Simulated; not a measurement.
# WNH₂ (sextet): PBE, r2SCAN, PBE0, B3LYP, r2SCANh, r2SCAN0 over vertical spin and charge gaps and displaced geometries, def2-SVP

Aim: run WNH₂ (sextet) with these functionals over vertical spin and charge gaps and displaced geometries, and hold them against the top wave-function level at the same points.

Program: an electronic-structure code, Gaussian basis. Level of theory: def2-SVP, all electrons in the functionals. These are calculated values, not measurements.

The runs, in order: PBE, r2SCAN, PBE0, B3LYP, r2SCANh, r2SCAN0, at charge 0, sextet; charge 0, quartet; charge 0, octet; charge 1, quintet; charge 1, septet; displaced geometry v1; displaced geometry v2 (not every functional at every point).

30 further runs of the same task are left out: 8 for a known fault of the program, 9 that didn't finish, 13 set aside as unsound or not needed. Runs told in other sessions of the task aren't counted.

### 1 The geometry

The geometry is a PBE0/def2-TZVP stationary point (not a proven minimum). No spin-orbit coupling is included. Elements past krypton take def2 core potentials.

4 atoms, charge 0, spin multiplicity 6.

Atoms are counted from 1 here; the program's logs count them from 0.

Bond lengths: W1–N2 1.963 Å, N2–H3 1.010 Å, N2–H4 1.010 Å. Angles: W1–N2–H3 124.3°, W1–N2–H4 124.3°, H3–N2–H4 111.3°.

No dispersion term is added. B3LYP takes the VWN-RPA correlation.

The geometry shown and the zero of energy belong to the point charge 0, sextet. The yardstick, UCCSD(T), and other wave-function levels (R restricted, U unrestricted, valence and pair active spaces) come from earlier runs.

### 2 PBE, charge 0, sextet

in.yaml

```yaml
crystal:
  periodic: [false, false, false]
  atoms:
    - {symbol: W, position_ang: [0.000000, 0.000000, 0.163075]}
    - {symbol: N, position_ang: [0.000000, 0.000000, -1.799428]}
    - {symbol: H, position_ang: [0.000000, 0.833754, -2.369029]}
    - {symbol: H, position_ang: [0.000000, -0.833754, -2.369029]}
basis:
  gaussian: {orbitals: def2-SVP}
magnetization: {spin_polarized: true, initial_magnetization: 5}
hamiltonian: {xc: {name: PBE}}
output: {orbitals: {seedname: orbitals}}
```

On the command line:

```console
> dft run in.yaml --threads 1 --pin off --events-out ev --progress --plain --max-ram 2393MiB
```

Output (excerpt; [...] marks lines left out):

```text
Functional definition: PBE
  name "PBE"
  cite "Perdew, Burke & Ernzerhof, Phys. Rev. Lett. 77, 3865 (1996) doi:10.1103/PhysRevLett.77.3865"
  parent pbe
[...]
595 factors; their error is unknown
[...]
mean field -3342.85605710 eV, -122.8476942294 hartree, gradient 1.9e-5 eV, S^2 8.758401; 3 other end points of the search recorded, 0 dependent functions left out
reference -3342.85609843 eV, -122.8476957479 hartree; 14, 9 occupied and 42, 47 virtual orbitals, 595 factors
Total energy: -3342.85609843 eV, -122.8476957479 hartree
```

It took 2.9 s on 1 thread of AMD EPYC 7R43, shared host.

From the report: ⟨S²⟩ of the determinant 8.758 (pure sextet: 8.75).

### 3 PBE, charge 0, quartet

in.yaml, as its differences from that of step 2:

```diff
@@ -9,3 +9,3 @@
   gaussian: {orbitals: def2-SVP}
-magnetization: {spin_polarized: true, initial_magnetization: 5}
+magnetization: {spin_polarized: true, initial_magnetization: 3}
 hamiltonian: {xc: {name: PBE}}
```

Launched as before.

Output (excerpt; [...] marks lines left out):

```text
Functional definition: PBE
  name "PBE"
  cite "Perdew, Burke & Ernzerhof, Phys. Rev. Lett. 77, 3865 (1996) doi:10.1103/PhysRevLett.77.3865"
  parent pbe
[...]
595 factors; their error is unknown
[...]
mean field -3342.94207725 eV, -122.8508554114 hartree, gradient 7.1e-6 eV, S^2 3.813389; 13 other end points of the search recorded, 0 dependent functions left out
reference -3342.94211108 eV, -122.8508566547 hartree; 13, 10 occupied and 43, 46 virtual orbitals, 595 factors
Total energy: -3342.94211108 eV, -122.8508566547 hartree
```

It took 17 s on 1 thread of AMD EPYC 7R43, shared host.

From the report: ⟨S²⟩ of the determinant 3.813 (pure quartet: 3.75).

From charge 0, sextet: -8.3 kJ/mol.

### 4 PBE, charge 0, octet

in.yaml, as its differences from that of step 3:

```diff
@@ -9,3 +9,3 @@
   gaussian: {orbitals: def2-SVP}
-magnetization: {spin_polarized: true, initial_magnetization: 3}
+magnetization: {spin_polarized: true, initial_magnetization: 7}
 hamiltonian: {xc: {name: PBE}}
```

The command is unchanged.

Output (excerpt; [...] marks lines left out):

```text
Functional definition: PBE
  name "PBE"
  cite "Perdew, Burke & Ernzerhof, Phys. Rev. Lett. 77, 3865 (1996) doi:10.1103/PhysRevLett.77.3865"
  parent pbe
[...]
595 factors; their error is unknown
[...]
mean field -3338.07502150 eV, -122.6719944115 hartree, gradient 7.6e-6 eV, S^2 15.752549; 11 other end points of the search recorded, 0 dependent functions left out
reference -3338.07507094 eV, -122.6719962285 hartree; 15, 8 occupied and 41, 48 virtual orbitals, 595 factors
Total energy: -3338.07507094 eV, -122.6719962285 hartree
```

It took 7.5 s on 1 thread of AMD EPYC 7R43, shared host.

From the report: ⟨S²⟩ of the determinant 15.753 (pure octet: 15.75).

From charge 0, sextet: +461.3 kJ/mol.

### 5 PBE, charge 1, quintet

in.yaml, as its differences from that of step 4:

```diff
@@ -9,3 +9,4 @@
   gaussian: {orbitals: def2-SVP}
-magnetization: {spin_polarized: true, initial_magnetization: 7}
+total_charge: 1
+magnetization: {spin_polarized: true, initial_magnetization: 4}
 hamiltonian: {xc: {name: PBE}}
```

The command is unchanged.

Output (excerpt; [...] marks lines left out):

```text
Functional definition: PBE
  name "PBE"
  cite "Perdew, Burke & Ernzerhof, Phys. Rev. Lett. 77, 3865 (1996) doi:10.1103/PhysRevLett.77.3865"
  parent pbe
[...]
595 factors; their error is unknown
[...]
mean field -3336.52264014 eV, -122.6149454489 hartree, gradient 2.4e-5 eV, S^2 6.074744; 10 other end points of the search recorded, 0 dependent functions left out
reference -3336.52268210 eV, -122.6149469910 hartree; 13, 9 occupied and 43, 47 virtual orbitals, 595 factors
Total energy: -3336.52268210 eV, -122.6149469910 hartree
```

Wall time 11 s (1 thread of AMD EPYC 7R43, shared host).

From the report: ⟨S²⟩ of the determinant 6.075 (pure quintet: 6.00).

From charge 0, sextet: +611.1 kJ/mol.

### 6 PBE, charge 1, septet

in.yaml, as its differences from that of step 5:

```diff
@@ -10,3 +10,3 @@
 total_charge: 1
-magnetization: {spin_polarized: true, initial_magnetization: 4}
+magnetization: {spin_polarized: true, initial_magnetization: 6}
 hamiltonian: {xc: {name: PBE}}
```

Same command.

Output (excerpt; [...] marks lines left out):

```text
Functional definition: PBE
  name "PBE"
  cite "Perdew, Burke & Ernzerhof, Phys. Rev. Lett. 77, 3865 (1996) doi:10.1103/PhysRevLett.77.3865"
  parent pbe
[...]
595 factors; their error is unknown
[...]
mean field -3333.44315840 eV, -122.5017765821 hartree, gradient 9.3e-6 eV, S^2 12.003302; 0 other end points of the search recorded, 0 dependent functions left out
reference -3333.44320560 eV, -122.5017783167 hartree; 14, 8 occupied and 42, 48 virtual orbitals, 595 factors
Total energy: -3333.44320560 eV, -122.5017783167 hartree
```

Run time: 1.6 s. Hardware: 1 thread of AMD EPYC 7R43, shared host.

From the report: ⟨S²⟩ of the determinant 12.003 (pure septet: 12.00).

From charge 0, sextet: +908.2 kJ/mol.

### 7 PBE, displaced geometry v1

in.yaml

```yaml
crystal:
  periodic: [false, false, false]
  atoms:
    - {symbol: W, position_ang: [0.000101, 0.001013, 0.164249]}
    - {symbol: N, position_ang: [-0.000732, -0.015130, -1.809407]}
    - {symbol: H, position_ang: [0.047232, 0.877934, -2.421622]}
    - {symbol: H, position_ang: [-0.055545, -0.852388, -2.391819]}
basis:
  gaussian: {orbitals: def2-SVP}
magnetization: {spin_polarized: true, initial_magnetization: 5}
hamiltonian: {xc: {name: PBE}}
output: {orbitals: {seedname: orbitals}}
```

Same command.

Output (excerpt; [...] marks lines left out):

```text
Functional definition: PBE
  name "PBE"
  cite "Perdew, Burke & Ernzerhof, Phys. Rev. Lett. 77, 3865 (1996) doi:10.1103/PhysRevLett.77.3865"
  parent pbe
[...]
595 factors; their error is unknown
[...]
mean field -3342.80618494 eV, -122.8458614611 hartree, gradient 2.2e-5 eV, S^2 8.758589; 1 other end points of the search recorded, 0 dependent functions left out
reference -3342.80622580 eV, -122.8458629627 hartree; 14, 9 occupied and 42, 47 virtual orbitals, 595 factors
Total energy: -3342.80622580 eV, -122.8458629627 hartree
```

Run time: 2.4 s. Hardware: 1 thread of AMD EPYC 7R43, shared host.

From the report: ⟨S²⟩ of the determinant 8.759 (pure sextet: 8.75).

From charge 0, sextet: +4.8 kJ/mol.

### 8 PBE, displaced geometry v2

in.yaml

```yaml
crystal:
  periodic: [false, false, false]
  atoms:
    - {symbol: W, position_ang: [0.012026, -0.000066, 0.162136]}
    - {symbol: N, position_ang: [-0.152848, 0.008308, -1.788773]}
    - {symbol: H, position_ang: [-0.076228, 0.809638, -2.366554]}
    - {symbol: H, position_ang: [0.006881, -0.913139, -2.348340]}
basis:
  gaussian: {orbitals: def2-SVP}
magnetization: {spin_polarized: true, initial_magnetization: 5}
hamiltonian: {xc: {name: PBE}}
output: {orbitals: {seedname: orbitals}}
```

Same command.

Output (excerpt; [...] marks lines left out):

```text
Functional definition: PBE
  name "PBE"
  cite "Perdew, Burke & Ernzerhof, Phys. Rev. Lett. 77, 3865 (1996) doi:10.1103/PhysRevLett.77.3865"
  parent pbe
[...]
595 factors; their error is unknown
[...]
mean field -3342.77174822 eV, -122.8445959351 hartree, gradient 7.7e-5 eV, S^2 8.758926; 1 other end points of the search recorded, 0 dependent functions left out
reference -3342.77178926 eV, -122.8445974431 hartree; 14, 9 occupied and 42, 47 virtual orbitals, 595 factors
Total energy: -3342.77178926 eV, -122.8445974431 hartree
```

Run time: 2.3 s. Hardware: 1 thread of AMD EPYC 7R43, shared host.

From the report: ⟨S²⟩ of the determinant 8.759 (pure sextet: 8.75).

From charge 0, sextet: +8.1 kJ/mol.

### 9 r2SCAN, charge 0, sextet

in.yaml

```yaml
crystal:
  periodic: [false, false, false]
  atoms:
    - {symbol: W, position_ang: [0.000000, 0.000000, 0.163075]}
    - {symbol: N, position_ang: [0.000000, 0.000000, -1.799428]}
    - {symbol: H, position_ang: [0.000000, 0.833754, -2.369029]}
    - {symbol: H, position_ang: [0.000000, -0.833754, -2.369029]}
basis:
  gaussian: {orbitals: def2-SVP}
magnetization: {spin_polarized: true, initial_magnetization: 5}
hamiltonian: {xc: {name: r2SCAN}}
output: {forces: true}
```

The command is unchanged.

Output:

```text
Functional definition: r2SCAN
  name "r2SCAN"
  cite "Furness, Kaplan, Ning, Perdew & Sun, J. Phys. Chem. Lett. 11, 8208 (2020) doi:10.1021/acs.jpclett.0c02405"
  cite "Furness, Kaplan, Ning, Perdew & Sun, J. Phys. Chem. Lett. 11, 9248 (2020) doi:10.1021/acs.jpclett.0c03077"
  parent r2scan
  parameter k0 = 0.174
  parameter k1 = 0.065
  parameter a1 = 4.9479
  exchange = r2scan_x(k0 = k0, k1 = k1, a1 = a1)
  correlation = r2scan_c
595 factors; their error is unknown
mean field evaluation 1: about -3336.4523 eV, gradient 4.2e1 eV
mean field evaluation 2: about -3277.7834 eV, gradient 1.0e2 eV
mean field evaluation 4: about -3343.7293 eV, gradient 7.2e0 eV
mean field evaluation 8: about -3344.0605 eV, gradient 1.5e-1 eV
mean field evaluation 16: about -3344.0606 eV, gradient 7.2e-5 eV
mean field evaluation 32: about -3343.6198 eV, gradient 1.5e0 eV
mean field -3344.06060772 eV, -122.8919606481 hartree, gradient 2.9e-5 eV, S^2 8.762050; 5 other end points of the search recorded, 0 dependent functions left out
the calculation of the forces begins
reference -3344.06063201 eV, -122.8919615408 hartree; 14, 9 occupied and 42, 47 virtual orbitals, 595 factors
Total energy: -3344.06063201 eV, -122.8919615408 hartree
Atom 0 at     0.000000     0.000000     0.163075 Å, force     0.000000    -0.000000     0.206029 eV/Å
Atom 1 at     0.000000     0.000000    -1.799428 Å, force    -0.000000    -0.000000     0.282928 eV/Å
Atom 2 at     0.000000     0.833754    -2.369029 Å, force     0.000000     0.335479    -0.244478 eV/Å
Atom 3 at     0.000000    -0.833754    -2.369029 Å, force     0.000000    -0.335479    -0.244478 eV/Å
Dipole moment:     0.000000     0.000000    -0.016012 e Å
```

Wall time 7 s (1 thread of AMD EPYC 7R43, shared host).

From the report: ⟨S²⟩ of the determinant 8.762 (pure sextet: 8.75).

### 10 r2SCAN, charge 0, quartet

in.yaml, as its differences from that of step 9:

```diff
@@ -9,4 +9,3 @@
   gaussian: {orbitals: def2-SVP}
-magnetization: {spin_polarized: true, initial_magnetization: 5}
+magnetization: {spin_polarized: true, initial_magnetization: 3}
 hamiltonian: {xc: {name: r2SCAN}}
-output: {forces: true}
```

Same command.

Output (excerpt; [...] marks lines left out):

```text
Functional definition: r2SCAN
  name "r2SCAN"
  cite "Furness, Kaplan, Ning, Perdew & Sun, J. Phys. Chem. Lett. 11, 8208 (2020) doi:10.1021/acs.jpclett.0c02405"
  cite "Furness, Kaplan, Ning, Perdew & Sun, J. Phys. Chem. Lett. 11, 9248 (2020) doi:10.1021/acs.jpclett.0c03077"
  parent r2scan
[...]
595 factors; their error is unknown
[...]
mean field -3343.76520080 eV, -122.8811046439 hartree, gradient 4.1e-6 eV, S^2 3.924223; 17 other end points of the search recorded, 0 dependent functions left out
reference -3343.76521877 eV, -122.8811053042 hartree; 13, 10 occupied and 43, 46 virtual orbitals, 595 factors
Total energy: -3343.76521877 eV, -122.8811053042 hartree
```

Run time: 39 s. Hardware: 1 thread of AMD EPYC 7R43, shared host.

From the report: ⟨S²⟩ of the determinant 3.924 (pure quartet: 3.75).

From charge 0, sextet: +28.5 kJ/mol.

### 11 r2SCAN, charge 0, octet

in.yaml, as its differences from that of step 10:

```diff
@@ -9,3 +9,4 @@
   gaussian: {orbitals: def2-SVP}
-magnetization: {spin_polarized: true, initial_magnetization: 3}
+magnetization: {spin_polarized: true, initial_magnetization: 7}
 hamiltonian: {xc: {name: r2SCAN}}
+output: {forces: true}
```

Same command.

Output:

```text
Functional definition: r2SCAN
  name "r2SCAN"
  cite "Furness, Kaplan, Ning, Perdew & Sun, J. Phys. Chem. Lett. 11, 8208 (2020) doi:10.1021/acs.jpclett.0c02405"
  cite "Furness, Kaplan, Ning, Perdew & Sun, J. Phys. Chem. Lett. 11, 9248 (2020) doi:10.1021/acs.jpclett.0c03077"
  parent r2scan
  parameter k0 = 0.174
  parameter k1 = 0.065
  parameter a1 = 4.9479
  exchange = r2scan_x(k0 = k0, k1 = k1, a1 = a1)
  correlation = r2scan_c
595 factors; their error is unknown
mean field evaluation 1: about -3335.8501 eV, gradient 2.6e1 eV
mean field evaluation 2: about -3326.8938 eV, gradient 4.4e1 eV
mean field evaluation 4: about -3339.5859 eV, gradient 2.7e0 eV
mean field evaluation 8: about -3339.6227 eV, gradient 2.6e-2 eV
mean field evaluation 16: about -3339.5902 eV, gradient 3.4e-5 eV
mean field evaluation 32: about -3338.5538 eV, gradient 4.2e-4 eV
mean field -3339.59018549 eV, -122.7276756613 hartree, gradient 3.3e-5 eV, S^2 15.755055; 7 other end points of the search recorded, 0 dependent functions left out
the calculation of the forces begins
reference -3339.59020847 eV, -122.7276765055 hartree; 15, 8 occupied and 41, 48 virtual orbitals, 595 factors
Total energy: -3339.59020847 eV, -122.7276765055 hartree
Atom 0 at     0.000000     0.000000     0.163075 Å, force     0.000000    -0.000000     7.754137 eV/Å
Atom 1 at     0.000000     0.000000    -1.799428 Å, force    -0.000000    -0.000000    -5.403983 eV/Å
Atom 2 at     0.000000     0.833754    -2.369029 Å, force     0.000000     0.615488    -1.175077 eV/Å
Atom 3 at     0.000000    -0.833754    -2.369029 Å, force     0.000000    -0.615488    -1.175077 eV/Å
Dipole moment:     0.000000     0.000000    -1.697745 e Å
```

Run time: 14 s. Hardware: 1 thread of AMD EPYC 7R43, shared host.

From the report: ⟨S²⟩ of the determinant 15.755 (pure octet: 15.75).

From charge 0, sextet: +431.3 kJ/mol.

### 12 r2SCAN, charge 1, quintet

in.yaml, as its differences from that of step 11:

```diff
@@ -9,3 +9,4 @@
   gaussian: {orbitals: def2-SVP}
-magnetization: {spin_polarized: true, initial_magnetization: 7}
+total_charge: 1
+magnetization: {spin_polarized: true, initial_magnetization: 4}
 hamiltonian: {xc: {name: r2SCAN}}
```

The command is unchanged.

Output:

```text
Functional definition: r2SCAN
  name "r2SCAN"
  cite "Furness, Kaplan, Ning, Perdew & Sun, J. Phys. Chem. Lett. 11, 8208 (2020) doi:10.1021/acs.jpclett.0c02405"
  cite "Furness, Kaplan, Ning, Perdew & Sun, J. Phys. Chem. Lett. 11, 9248 (2020) doi:10.1021/acs.jpclett.0c03077"
  parent r2scan
  parameter k0 = 0.174
  parameter k1 = 0.065
  parameter a1 = 4.9479
  exchange = r2scan_x(k0 = k0, k1 = k1, a1 = a1)
  correlation = r2scan_c
595 factors; their error is unknown
mean field evaluation 1: about -3316.9289 eV, gradient 6.7e1 eV
mean field evaluation 2: about -3203.2008 eV, gradient 1.3e2 eV
mean field evaluation 4: about -3334.9213 eV, gradient 2.2e1 eV
mean field evaluation 8: about -3337.6954 eV, gradient 1.4e-1 eV
mean field evaluation 16: about -3337.6593 eV, gradient 1.3e-4 eV
mean field evaluation 32: about -3336.8379 eV, gradient 2.4e0 eV
mean field -3337.65929704 eV, -122.6567168194 hartree, gradient 6.2e-5 eV, S^2 6.130197; 2 other end points of the search recorded, 0 dependent functions left out
the calculation of the forces begins
reference -3337.65931866 eV, -122.6567176139 hartree; 13, 9 occupied and 43, 47 virtual orbitals, 595 factors
Total energy: -3337.65931866 eV, -122.6567176139 hartree
Atom 0 at     0.000000     0.000000     0.163075 Å, force     0.000000    -0.000000    -2.186331 eV/Å
Atom 1 at     0.000000     0.000000    -1.799428 Å, force    -0.000000    -0.000000     2.961897 eV/Å
Atom 2 at     0.000000     0.833754    -2.369029 Å, force     0.000000     0.687610    -0.387783 eV/Å
Atom 3 at     0.000000    -0.833754    -2.369029 Å, force     0.000000    -0.687610    -0.387783 eV/Å
Dipole moment:     0.000000     0.000000    -0.138801 e Å
```

Wall time 11 s (1 thread of AMD EPYC 7R43, shared host).

From the report: ⟨S²⟩ of the determinant 6.130 (pure quintet: 6.00).

From charge 0, sextet: +617.6 kJ/mol.

### 13 r2SCAN, charge 1, septet

in.yaml, as its differences from that of step 12:

```diff
@@ -10,3 +10,3 @@
 total_charge: 1
-magnetization: {spin_polarized: true, initial_magnetization: 4}
+magnetization: {spin_polarized: true, initial_magnetization: 6}
 hamiltonian: {xc: {name: r2SCAN}}
```

The command is unchanged.

Output:

```text
Functional definition: r2SCAN
  name "r2SCAN"
  cite "Furness, Kaplan, Ning, Perdew & Sun, J. Phys. Chem. Lett. 11, 8208 (2020) doi:10.1021/acs.jpclett.0c02405"
  cite "Furness, Kaplan, Ning, Perdew & Sun, J. Phys. Chem. Lett. 11, 9248 (2020) doi:10.1021/acs.jpclett.0c03077"
  parent r2scan
  parameter k0 = 0.174
  parameter k1 = 0.065
  parameter a1 = 4.9479
  exchange = r2scan_x(k0 = k0, k1 = k1, a1 = a1)
  correlation = r2scan_c
595 factors; their error is unknown
mean field evaluation 1: about -3326.6656 eV, gradient 4.2e1 eV
mean field evaluation 2: about -3319.9560 eV, gradient 5.7e1 eV
mean field evaluation 4: about -3334.9718 eV, gradient 2.5e0 eV
mean field evaluation 8: about -3335.0118 eV, gradient 9.0e-3 eV
mean field evaluation 16: about -3334.9759 eV, gradient 2.7e-5 eV
mean field -3334.97585332 eV, -122.5581020817 hartree, gradient 2.7e-5 eV, S^2 12.006093; 0 other end points of the search recorded, 0 dependent functions left out
the calculation of the forces begins
reference -3334.97587264 eV, -122.5581027918 hartree; 14, 8 occupied and 42, 48 virtual orbitals, 595 factors
Total energy: -3334.97587264 eV, -122.5581027918 hartree
Atom 0 at     0.000000     0.000000     0.163075 Å, force     0.000000    -0.000000     5.029938 eV/Å
Atom 1 at     0.000000     0.000000    -1.799428 Å, force    -0.000000    -0.000000    -3.423560 eV/Å
Atom 2 at     0.000000     0.833754    -2.369029 Å, force     0.000000     0.803017    -0.803189 eV/Å
Atom 3 at     0.000000    -0.833754    -2.369029 Å, force     0.000000    -0.803017    -0.803189 eV/Å
Dipole moment:     0.000000     0.000000    -0.834230 e Å
```

Wall time 3.8 s (1 thread of AMD EPYC 7R43, shared host).

From the report: ⟨S²⟩ of the determinant 12.006 (pure septet: 12.00).

From charge 0, sextet: +876.5 kJ/mol.

### 14 r2SCAN, displaced geometry v1

in.yaml

```yaml
crystal:
  periodic: [false, false, false]
  atoms:
    - {symbol: W, position_ang: [0.000101, 0.001013, 0.164249]}
    - {symbol: N, position_ang: [-0.000732, -0.015130, -1.809407]}
    - {symbol: H, position_ang: [0.047232, 0.877934, -2.421622]}
    - {symbol: H, position_ang: [-0.055545, -0.852388, -2.391819]}
basis:
  gaussian: {orbitals: def2-SVP}
magnetization: {spin_polarized: true, initial_magnetization: 5}
hamiltonian: {xc: {name: r2SCAN}}
```

Same command.

Output (excerpt; [...] marks lines left out):

```text
Functional definition: r2SCAN
  name "r2SCAN"
  cite "Furness, Kaplan, Ning, Perdew & Sun, J. Phys. Chem. Lett. 11, 8208 (2020) doi:10.1021/acs.jpclett.0c02405"
  cite "Furness, Kaplan, Ning, Perdew & Sun, J. Phys. Chem. Lett. 11, 9248 (2020) doi:10.1021/acs.jpclett.0c03077"
  parent r2scan
[...]
595 factors; their error is unknown
[...]
mean field -3343.98362164 eV, -122.8891314617 hartree, gradient 5.2e-5 eV, S^2 8.762309; 1 other end points of the search recorded, 0 dependent functions left out
reference -3343.98364585 eV, -122.8891323514 hartree; 14, 9 occupied and 42, 47 virtual orbitals, 595 factors
Total energy: -3343.98364585 eV, -122.8891323514 hartree
```

It took 5.5 s on 1 thread of AMD EPYC 7R43, shared host.

From the report: ⟨S²⟩ of the determinant 8.762 (pure sextet: 8.75).

From charge 0, sextet: +7.4 kJ/mol.

### 15 r2SCAN, displaced geometry v2

in.yaml

```yaml
crystal:
  periodic: [false, false, false]
  atoms:
    - {symbol: W, position_ang: [0.012026, -0.000066, 0.162136]}
    - {symbol: N, position_ang: [-0.152848, 0.008308, -1.788773]}
    - {symbol: H, position_ang: [-0.076228, 0.809638, -2.366554]}
    - {symbol: H, position_ang: [0.006881, -0.913139, -2.348340]}
basis:
  gaussian: {orbitals: def2-SVP}
magnetization: {spin_polarized: true, initial_magnetization: 5}
hamiltonian: {xc: {name: r2SCAN}}
```

Same command.

Output (excerpt; [...] marks lines left out):

```text
Functional definition: r2SCAN
  name "r2SCAN"
  cite "Furness, Kaplan, Ning, Perdew & Sun, J. Phys. Chem. Lett. 11, 8208 (2020) doi:10.1021/acs.jpclett.0c02405"
  cite "Furness, Kaplan, Ning, Perdew & Sun, J. Phys. Chem. Lett. 11, 9248 (2020) doi:10.1021/acs.jpclett.0c03077"
  parent r2scan
[...]
595 factors; their error is unknown
[...]
mean field -3343.95530299 eV, -122.8880907707 hartree, gradient 4.6e-5 eV, S^2 8.762961; 3 other end points of the search recorded, 0 dependent functions left out
reference -3343.95532743 eV, -122.8880916688 hartree; 14, 9 occupied and 42, 47 virtual orbitals, 595 factors
Total energy: -3343.95532743 eV, -122.8880916688 hartree
```

Run time: 3.8 s. Hardware: 1 thread of AMD EPYC 7R43, shared host.

From the report: ⟨S²⟩ of the determinant 8.763 (pure sextet: 8.75).

From charge 0, sextet: +10.2 kJ/mol.

[end of part 1 of 3]
